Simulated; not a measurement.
**AlSiGeH (triplet): geometry optimisation**

Where does this start of AlSiGeH (triplet) end when it is relaxed?

Method: UKS PBE0/def2-TZVP; program: unnamed code, Gaussian basis.

### 1 Where the work starts

4 atoms, charge 0, spin multiplicity 3.

Atoms are counted from 1 here; the program's logs count them from 0.

Bond lengths: Al1–Si2 2.407 Å, Al1–H4 1.689 Å, Si2–Ge3 2.286 Å. Angles: Si2–Al1–H4 163.9°, Al1–Si2–Ge3 120.8°.

The start was built by rule and, where that kept it together, relaxed with GFN2-xTB. Sticks and bond lists go by distance. No spin-orbit coupling is included. 

### 2 Relaxation

in.yaml

```yaml
crystal:
  periodic: [false, false, false]
  atoms:
    - {symbol: Al, position_ang: [-2.499349, 1.181856, 0.002541]}
    - {symbol: Si, position_ang: [-0.920859, -0.635057, 0.004034]}
    - {symbol: Ge, position_ang: [1.328955, -0.231114, -0.002501]}
    - {symbol: H, position_ang: [-3.210756, 2.714185, -0.000198]}
basis:
  gaussian: {orbitals: def2-TZVP}
magnetization: {spin_polarized: true, initial_magnetization: 2}
hamiltonian: {xc: pbe0}
relax: {f_tol: 0.004, max_steps: 80}
```

Launch:

```bash
dft run in.yaml --threads 1 --pin off --events-out ev --progress --plain --max-ram 2176MiB
```

What it wrote, cut to the lines that bear on the results:

```text
Functional definition: PBE0
  name "PBE0"
  cite "Adamo & Barone, J. Chem. Phys. 110, 6158 (1999) doi:10.1063/1.478522"
  cite "Perdew, Burke & Ernzerhof, Phys. Rev. Lett. 77, 3865 (1996) doi:10.1103/PhysRevLett.77.3865"
  parent pbe
[...]
992 factors; their error is unknown
[...]
mean field -70992.17849775 eV, -2608.9144395653 hartree, gradient 5.9e-7 eV, S^2 2.019435; 13 other end points of the search recorded, 0 dependent functions left out
[...]
reference -70992.17852552 eV, -2608.9144405859 hartree; 31, 29 occupied and 97, 99 virtual orbitals, 992 factors
WARN: the results are in doubt because the forces break the atoms' symmetry
relax step   1: F+E_penalty+E_count = -70992.17849775 eV  Δ(F+E_penalty+E_count) = +0.000e0 eV  max|allowed force component| = 7.983e-1 eV/Å  Δτ_max = 0.0000 Å  (555 SCF iters, accepted)
[...]
relax step   5: F+E_penalty+E_count = -70992.82186552 eV  Δ(F+E_penalty+E_count) = -3.678e-2 eV  max|allowed force component| = 1.598e-1 eV/Å  Δτ_max = 0.1944 Å  (77 SCF iters, accepted)
[...]
relax step   9: F+E_penalty+E_count = -70992.87927936 eV  Δ(F+E_penalty+E_count) = -4.217e-2 eV  max|allowed force component| = 4.252e-1 eV/Å  Δτ_max = 0.1950 Å  (72 SCF iters, accepted)
[...]
relax step  13: F+E_penalty+E_count = -70993.73614803 eV  Δ(F+E_penalty+E_count) = -1.082e-1 eV  max|allowed force component| = 6.486e-1 eV/Å  Δτ_max = 0.1922 Å  (55 SCF iters, accepted)
[...]
relax step  16: F+E_penalty+E_count = -70993.81354128 eV  Δ(F+E_penalty+E_count) = -1.181e-3 eV  max|allowed force component| = 6.062e-3 eV/Å  Δτ_max = 0.0128 Å  (47 SCF iters, accepted)
[...]
relax step  17: F+E_penalty+E_count = -70993.81354443 eV  Δ(F+E_penalty+E_count) = -3.152e-6 eV  max|allowed force component| = 1.259e-3 eV/Å  Δτ_max = 0.0008 Å  (36 SCF iters, accepted)
992 factors; their error is unknown
[...]
mean field -70993.81354443 eV, -2608.9745264228 hartree, gradient 2.3e-5 eV, S^2 2.013400; 5 other end points of the search recorded, 0 dependent functions left out
[...]
reference -70993.81357071 eV, -2608.9745273885 hartree; 31, 29 occupied and 97, 99 virtual orbitals, 992 factors
Total energy: -70993.81357071 eV, -2608.9745273885 hartree
Atom 0 at    -1.768318     1.261361    -0.003145 Å, force    -0.000031     0.001050    -0.000480 eV/Å
Atom 1 at    -1.238375    -1.072674     0.027241 Å, force    -0.000491    -0.001259     0.000121 eV/Å
Atom 2 at     0.524090     0.396879    -0.006666 Å, force    -0.000315     0.000986     0.000088 eV/Å
Atom 3 at    -2.819406     2.444304    -0.013554 Å, force     0.000838    -0.000777     0.000271 eV/Å
Dipole moment:    -0.079758     0.145805    -0.001510 e Å
```

Wall time 6.1 min (1 thread of Arm Neoverse V1, shared host); peak memory 0.53 GiB.

Energy and force along the way:

```tsv
step	energy from step 1 (eV)	largest force component (eV/Å)
1	0.0000	0.7983
2	-0.3237	0.4618
3	-0.5061	0.3263
4	-0.6066	0.3606
5	-0.6434	0.1598
6	-0.6481	0.1073
7	-0.6528	0.0779
8	-0.6586	0.0916
9	-0.7008	0.4252
10	-0.8270	0.6681
11	-1.2226	1.0948
12	-1.4495	0.4907
13	-1.5577	0.6486
14	-1.6264	0.2453
15	-1.6339	0.1477
16	-1.6350	0.0061
17	-1.6350	0.0013
```

Bonds that changed most:

```tsv
bond	before (Å)	after (Å)	change (Å)
Al1–Ge3	4.081	2.450	-1.631
Al1–H4	1.689	1.582	-0.107
Al1–Si2	2.407	2.394	-0.013
Si2–Ge3	2.286	2.295	+0.009
```

Mulliken charges at the end point, from the report:

```tsv
atom	value (e)
Al1	0.23
Si2	-0.12
Ge3	-0.05
H4	-0.06
```

At the end: Bond lengths: Al1–Si2 2.394 Å, Al1–Ge3 2.450 Å, Al1–H4 1.582 Å, Si2–Ge3 2.295 Å. Angles: Si2–Al1–Ge3 56.6°, Si2–Al1–H4 151.2°, Ge3–Al1–H4 152.3°, Al1–Si2–Ge3 63.0°, Al1–Ge3–Si2 60.5°.

### 3 Outcome

```
                  quantity           value
                     steps              17
             energy gained        1.635 eV
shift from the start (rms)         0.723 Å
              total energy  -70993.8136 eV
             dipole moment          0.80 D
                      ⟨S²⟩           2.013
```

In words: By distance, Al1–Ge3 formed. Al1–Ge3 went from 4.081 to 2.450 Å. No vibrations were run, so this is a stationary point, not a proven minimum, and this spin need not be the ground state's.
